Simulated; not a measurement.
# GeH2 (singlet): one geometry, many settings at distance Ge1–H3 = 1.276 Å, part 2 of 2

Gaussian basis; the settings change from run to run. The steps go on from the part before.

## Step 7: CCSD/def2-TZVP

File in.yaml:

```yaml
crystal:
  periodic: [false, false, false]
  atoms:
    - {symbol: Ge, position_ang: [0.000000, -0.027246, 0.003054]}
    - {symbol: H, position_ang: [0.000000, 1.093604, -1.130434]}
    - {symbol: H, position_ang: [0.000000, 0.869945, 0.910371]}
basis:
  gaussian: {orbitals: def2-TZVP}
magnetization: {spin_polarized: true, initial_magnetization: 0}
hamiltonian: {xc: {name: PBE0}}
correlation: {method: ccsd, electrons: outside_noble_gas}
output: {forces: true}
```

Run with:

```console
$ dft run in.yaml --threads 1 --pin off --events-out ev --progress --plain --max-ram 2393MiB
```

What it wrote:

```text
Functional definition: PBE0
  name "PBE0"
  cite "Adamo & Barone, J. Chem. Phys. 110, 6158 (1999) doi:10.1063/1.478522"
  cite "Perdew, Burke & Ernzerhof, Phys. Rev. Lett. 77, 3865 (1996) doi:10.1103/PhysRevLett.77.3865"
  parent pbe
  parameter a = 0.25
  parameter kappa = 0.804
  parameter beta = 0.06672455060314922
  exchange = (1 - a)*pbe_x(kappa = kappa, mu = beta*pi^2/3) + a*exact_x
  correlation = pbe_c(beta = beta)
425 factors; integrals over basis functions are off by at most 6.7e-4 eV
mean field evaluation 1: about -56540.3300 eV, gradient 1.0e1 eV
mean field evaluation 2: about -56540.3454 eV, gradient 1.0e1 eV
mean field evaluation 4: about -56540.7321 eV, gradient 1.7e0 eV
mean field evaluation 8: about -56540.7368 eV, gradient 2.8e-2 eV
mean field evaluation 16: about -56540.7368 eV, gradient 1.6e-6 eV
mean field evaluation 32: about -56540.7365 eV, gradient 4.6e-2 eV
mean field -56540.73678817 eV, -2077.8337522772 hartree, gradient 1.6e-6 eV, S^2 0.000000; 2 other end points of the search recorded, 0 dependent functions left out
14 core orbitals not correlated: weight in the atoms' cores, before any rotation towards them, 0.998 or more for the frozen orbitals, at most 0.001 for the correlated occupied ones
reference -56502.29617873 eV, -2076.4210859364 hartree; 3, 3 occupied and 43, 43 virtual orbitals, 425 factors
second order -2.72688584 eV of doubles, -0.11441963 eV of singles
cycle   1  -3.26679788 eV  change   -4.3e-1 eV  update   5.4e-2
cycle   2  -3.43984847 eV  change   -1.7e-1 eV  update   2.2e-2
cycle   3  -3.45090770 eV  change   -1.1e-2 eV  update   8.1e-3
cycle   4  -3.45234341 eV  change   -1.4e-3 eV  update   3.2e-3
cycle   5  -3.45187546 eV  change    4.7e-4 eV  update   1.1e-3
cycle   6  -3.45199059 eV  change   -1.2e-4 eV  update   2.8e-4
cycle   7  -3.45210359 eV  change   -1.1e-4 eV  update   8.0e-5
cycle   8  -3.45208557 eV  change    1.8e-5 eV  update   2.2e-5
cycle   9  -3.45208081 eV  change    4.8e-6 eV  update   6.4e-6
cycle  10  -3.45208301 eV  change   -2.2e-6 eV  update   1.8e-6
cycle  11  -3.45208280 eV  change    2.1e-7 eV  update   5.8e-7
cycle  12  -3.45208261 eV  change    1.9e-7 eV  update   1.9e-7
cycle  13  -3.45208257 eV  change    3.6e-8 eV  update   6.1e-8
the calculation of the forces begins
Total energy: -56505.74826130 eV, -2076.5479476311 hartree
Atom 0 at     0.000000    -0.027246     0.003054 Å, force    -0.000000    -6.409380    -6.695572 eV/Å
Atom 1 at     0.000000     1.093604    -1.130434 Å, force     0.000000    -0.079527    -0.132199 eV/Å
Atom 2 at     0.000000     0.869945     0.910371 Å, force     0.000000     6.488907     6.827771 eV/Å
Dipole moment:     0.000000     0.095328     0.122801 e Å
```

Run time: 6 s. Hardware: 1 thread of Intel Xeon Platinum 8488C, shared host.

From the report: ⟨S²⟩ of the determinant 0.000 (pure singlet: 0.00); correlation -3.4521 eV; T1 0.014; largest double amplitude 0.10. The orbitals are Kohn-Sham ones, so correlation energy and T1 don't compare with those on Hartree-Fock orbitals.

## Step 8: MRCISD+Q(4,3)/STO-3G

File in.yaml:

```yaml
crystal:
  periodic: [false, false, false]
  atoms:
    - {symbol: Ge, position_ang: [0.000000, -0.027246, 0.003054]}
    - {symbol: H, position_ang: [0.000000, 1.093604, -1.130434]}
    - {symbol: H, position_ang: [0.000000, 0.869945, 0.910371]}
basis:
  gaussian: {orbitals: STO-3G}
correlation: {method: fic_mrcisd_q, electrons: outside_noble_gas, active_space: {window: {electrons: 4, orbitals: 3}}}
accuracy: high
```

The command is unchanged.

What it wrote:

```text
Functional definition: HF
  name "HF"
  cite "Fock, Z. Phys. 61, 126 (1930) doi:10.1007/BF01340294"
  parent pbe
  exchange = exact_x
  correlation = 0
236 factors; integrals over basis functions are off by at most 4.8e-8 eV
mean field evaluation 1: about -55859.6768 eV, gradient 5.7e0 eV
mean field evaluation 2: about -55859.6889 eV, gradient 5.7e0 eV
mean field evaluation 4: about -55859.8770 eV, gradient 2.1e-1 eV
mean field evaluation 8: about -55859.8776 eV, gradient 5.6e-8 eV
mean field -55859.87757526 eV, -2052.8126377059 hartree, gradient 2.1e-8 eV, S^2 0.000000; 0 other end points of the search recorded, 0 dependent functions left out; unrestricted orbitals would lower it
reference -55859.87757526 eV, -2052.8126377059 hartree; 17, 17 occupied and 3, 3 virtual orbitals, 236 factors
state -55860.39027114 eV, -2052.8314789319 hartree
contracted CI cycle   1: correlation 0.00000000 eV, 0.0000000000 hartree, residual 4.54e0 eV
contracted CI cycle   2: correlation -0.59399070 eV, -0.0218287557 hartree, residual 1.28e0 eV
contracted CI cycle   3: correlation -0.66650382 eV, -0.0244935636 hartree, residual 5.84e-1 eV
contracted CI cycle   4: correlation -0.68348873 eV, -0.0251177474 hartree, residual 2.80e-1 eV
contracted CI cycle   5: correlation -0.68655967 eV, -0.0252306023 hartree, residual 9.57e-2 eV
contracted CI cycle   6: correlation -0.68682310 eV, -0.0252402832 hartree, residual 2.83e-2 eV
contracted CI cycle   7: correlation -0.68685611 eV, -0.0252414964 hartree, residual 1.27e-2 eV
contracted CI cycle   8: correlation -0.68686217 eV, -0.0252417192 hartree, residual 3.61e-3 eV
contracted CI cycle   9: correlation -0.68686258 eV, -0.0252417341 hartree, residual 7.74e-4 eV
contracted CI cycle  10: correlation -0.68686259 eV, -0.0252417348 hartree, residual 1.69e-4 eV
contracted CI cycle  11: correlation -0.68686259 eV, -0.0252417348 hartree, residual 3.89e-5 eV
contracted CI cycle  12: correlation -0.68686259 eV, -0.0252417348 hartree, residual 6.56e-6 eV
state -55860.39027114 eV, -2052.8314789319 hartree; corrected -55861.10060209 eV, -2052.8575831129 hartree
state -55860.23485180 eV, -2052.8257673766 hartree
contracted CI cycle   1: correlation 0.00000000 eV, 0.0000000000 hartree, residual 5.48e0 eV
contracted CI cycle   2: correlation -0.82833294 eV, -0.0304406742 hartree, residual 7.38e-1 eV
contracted CI cycle   3: correlation -0.84480783 eV, -0.0310461150 hartree, residual 1.78e-1 eV
contracted CI cycle   4: correlation -0.84576422 eV, -0.0310812619 hartree, residual 4.47e-2 eV
contracted CI cycle   5: correlation -0.84582257 eV, -0.0310834061 hartree, residual 1.05e-2 eV
contracted CI cycle   6: correlation -0.84582597 eV, -0.0310835311 hartree, residual 2.50e-3 eV
contracted CI cycle   7: correlation -0.84582614 eV, -0.0310835374 hartree, residual 5.90e-4 eV
contracted CI cycle   8: correlation -0.84582615 eV, -0.0310835378 hartree, residual 1.15e-4 eV
contracted CI cycle   9: correlation -0.84582615 eV, -0.0310835378 hartree, residual 2.68e-5 eV
contracted CI cycle  10: correlation -0.84582615 eV, -0.0310835378 hartree, residual 7.22e-6 eV
state -55860.23485180 eV, -2052.8257673766 hartree; corrected -55861.10236599 eV, -2052.8576479351 hartree
state -55860.23485180 eV, -2052.8257673766 hartree; corrected -55861.10236599 eV, -2052.8576479351 hartree
WARN: the results are in doubt because another end's mean lies 0.155 eV lower, and its corrected mean 0.002 eV higher
Total energy: -55861.10236599 eV, -2052.8576479351 hartree
In doubt: another end's mean lies 0.155 eV lower, and its corrected mean 0.002 eV higher
```

Run time: 0.6 s. Hardware: 1 thread of Intel Xeon Platinum 8488C, shared host.

From the report: 5 determinants; active occupations 2.00, 1.94, 0.06. The program marks this result as in doubt; its last lines say why.

## Step 9: BCCD on RHF/def2-TZVP

File in.yaml:

```yaml
crystal:
  periodic: [false, false, false]
  atoms:
    - {symbol: Ge, position_ang: [0.000000, -0.027246, 0.003054]}
    - {symbol: H, position_ang: [0.000000, 1.093604, -1.130434]}
    - {symbol: H, position_ang: [0.000000, 0.869945, 0.910371]}
basis:
  gaussian: {orbitals: def2-TZVP}
magnetization: {spin_polarized: false}
correlation: {method: bccd, electrons: outside_noble_gas, diis_vectors: 12}
output: {forces: true}
```

The command is unchanged.

What it wrote:

```text
Functional definition: HF
  name "HF"
  cite "Fock, Z. Phys. 61, 126 (1930) doi:10.1007/BF01340294"
  parent pbe
  exchange = exact_x
  correlation = 0
425 factors; integrals over basis functions are off by at most 6.7e-4 eV
mean field evaluation 1: about -56502.2979 eV, gradient 8.3e0 eV
mean field evaluation 2: about -56502.3204 eV, gradient 8.3e0 eV
mean field evaluation 4: about -56502.6405 eV, gradient 1.7e0 eV
mean field evaluation 8: about -56502.6445 eV, gradient 3.7e-4 eV
mean field evaluation 16: about -56502.6439 eV, gradient 3.6e-1 eV
mean field -56502.64451002 eV, -2076.4338868752 hartree, gradient 6.5e-6 eV, S^2 0.000000; 0 other end points of the search recorded, 0 dependent functions left out; unrestricted orbitals would lower it
14 core orbitals not correlated: weight in the atoms' cores, before any rotation towards them, 0.999 or more for the frozen orbitals, at most 0.001 for the correlated occupied ones
reference -56502.64451002 eV, -2076.4338868752 hartree; 3, 3 occupied and 43, 43 virtual orbitals, 425 factors
second order -2.63943205 eV of doubles, -0.00000000 eV of singles
cycle   1  -3.11501302 eV  change   -4.8e-1 eV  update   5.8e-2
cycle   2  -3.30643737 eV  change   -1.9e-1 eV  update   2.4e-2
cycle   3  -3.31326106 eV  change   -6.8e-3 eV  update   8.2e-3
cycle   4  -3.31306904 eV  change    1.9e-4 eV  update   2.8e-3
cycle   5  -3.31318077 eV  change   -1.1e-4 eV  update   1.0e-3
cycle   6  -3.31332119 eV  change   -1.4e-4 eV  update   3.1e-4
cycle   7  -3.31347147 eV  change   -1.5e-4 eV  update   9.2e-5
cycle   8  -3.31346350 eV  change    8.0e-6 eV  update   2.7e-5
cycle   9  -3.31345540 eV  change    8.1e-6 eV  update   8.2e-6
cycle  10  -3.31345954 eV  change   -4.1e-6 eV  update   2.3e-6
the calculation of the forces begins
Total energy: -56505.95796955 eV, -2076.5556542672 hartree
Atom 0 at     0.000000    -0.027246     0.003054 Å, force     0.000000    -6.397165    -6.696530 eV/Å
Atom 1 at     0.000000     1.093604    -1.130434 Å, force     0.000000    -0.086175    -0.124923 eV/Å
Atom 2 at     0.000000     0.869945     0.910371 Å, force    -0.000000     6.483340     6.821453 eV/Å
Dipole moment:     0.000000     0.094381     0.122486 e Å
```

It took 1.9 s on 1 thread of Intel Xeon Platinum 8488C, shared host.

From the report: correlation -3.3135 eV; largest double amplitude 0.10.

## Step 10: CASSCF(2,10)/def2-SVPD

File in.yaml:

```yaml
crystal:
  periodic: [false, false, false]
  atoms:
    - {symbol: Ge, position_ang: [0.000000, -0.027246, 0.003054]}
    - {symbol: H, position_ang: [0.000000, 1.093604, -1.130434]}
    - {symbol: H, position_ang: [0.000000, 0.869945, 0.910371]}
basis:
  gaussian: {orbitals: def2-SVPD}
correlation: {active_space: {window: {electrons: 2, orbitals: 10}, states: [{multiplicity: 1, weights: [1, 0.5, 1]}]}}
```

The command is unchanged.

What it wrote:

```text
Functional definition: HF
  name "HF"
  cite "Fock, Z. Phys. 61, 126 (1930) doi:10.1007/BF01340294"
  parent pbe
  exchange = exact_x
  correlation = 0
873 factors; integrals over basis functions are off by at most 2.4e-7 eV
mean field evaluation 1: about -56495.1626 eV, gradient 7.6e0 eV
mean field evaluation 2: about -56495.1806 eV, gradient 7.7e0 eV
mean field evaluation 4: about -56495.4744 eV, gradient 1.3e0 eV
mean field evaluation 8: about -56495.4778 eV, gradient 7.4e-4 eV
mean field -56495.47780461 eV, -2076.1705153093 hartree, gradient 4.2e-6 eV, S^2 0.000000; 0 other end points of the search recorded, 0 dependent functions left out
reference -56495.47780461 eV, -2076.1705153093 hartree; 17, 17 occupied and 37, 37 virtual orbitals, 873 factors
state -56496.09426942 eV, -2076.1931699730 hartree
state -56493.41017752 eV, -2076.0945314153 hartree
state -56490.34214042 eV, -2075.9817831313 hartree
Total energy: -56493.25659944 eV, -2076.0888875248 hartree
```

Wall time 6.5 s (1 thread of Intel Xeon Platinum 8488C, shared host).

From the report: 100 determinants; active occupations (of the averaged states) 1.01, 0.92, 0.04, 0.01, 0.01, 0.00, 0.00, 0.00, 0.00, 0.00.

## Step 11: The runs in one table

Where basis and cores are those of an earlier FCI/cc-pVDZ run (-56504.7784 eV), and the state is the same kind, the miss against it is given. † marks a result that the program doubts.

| level | correlated | functions | energy (eV) | from FCI (meV) | time |
| --- | --- | --- | --- | --- | --- |
| CCSD on RHF/def2-SVPD | valence | 54 | -56501.9571 |  | 0.72 s |
| CASSCF(4,6)/cc-pVDZ (relativity set) |  | 37 | -56968.8122 |  | 0.79 s |
| BCCD on UHF/6-31G* | valence | 39 | -56501.4258 |  | 0.85 s |
| MRCISD+Q(2,4)/cc-pVDZ | outside noble gas | 37 | -56504.7965 | -18.0 | 1.1 s |
| CCSDT(Q) on UHF/def2-mTZVP | outside noble gas | 42 | -56505.0613 |  | 3.9 s |
| CCSD/def2-TZVP (on PBE0 orbitals) | outside noble gas | 60 | -56505.7483 |  | 6 s |
| MRCISD+Q(4,3)/STO-3G † | outside noble gas | 20 | -55861.1024 |  | 0.6 s |
| BCCD on RHF/def2-TZVP | outside noble gas | 60 | -56505.9580 |  | 1.9 s |
| CASSCF(2,10)/def2-SVPD (mean of several states) |  | 54 | -56493.2566 |  | 6.5 s |

## Step 12: Results

The summary covers parts 1 to 2.

| quantity | value |
| --- | --- |
| runs | 9 |
| quickest | MRCISD+Q(4,3)/STO-3G †, 0.6 s |
| slowest | CASSCF(2,10)/def2-SVPD (mean of several states), 6.5 s |

What this shows: Total energies in different bases, with other cores or another treatment of relativity can't be set against each other. CASSCF(2,10)/def2-SVPD (mean of several states) took 11 times as long as MRCISD+Q(4,3)/STO-3G †; the jobs differ in more than the method.
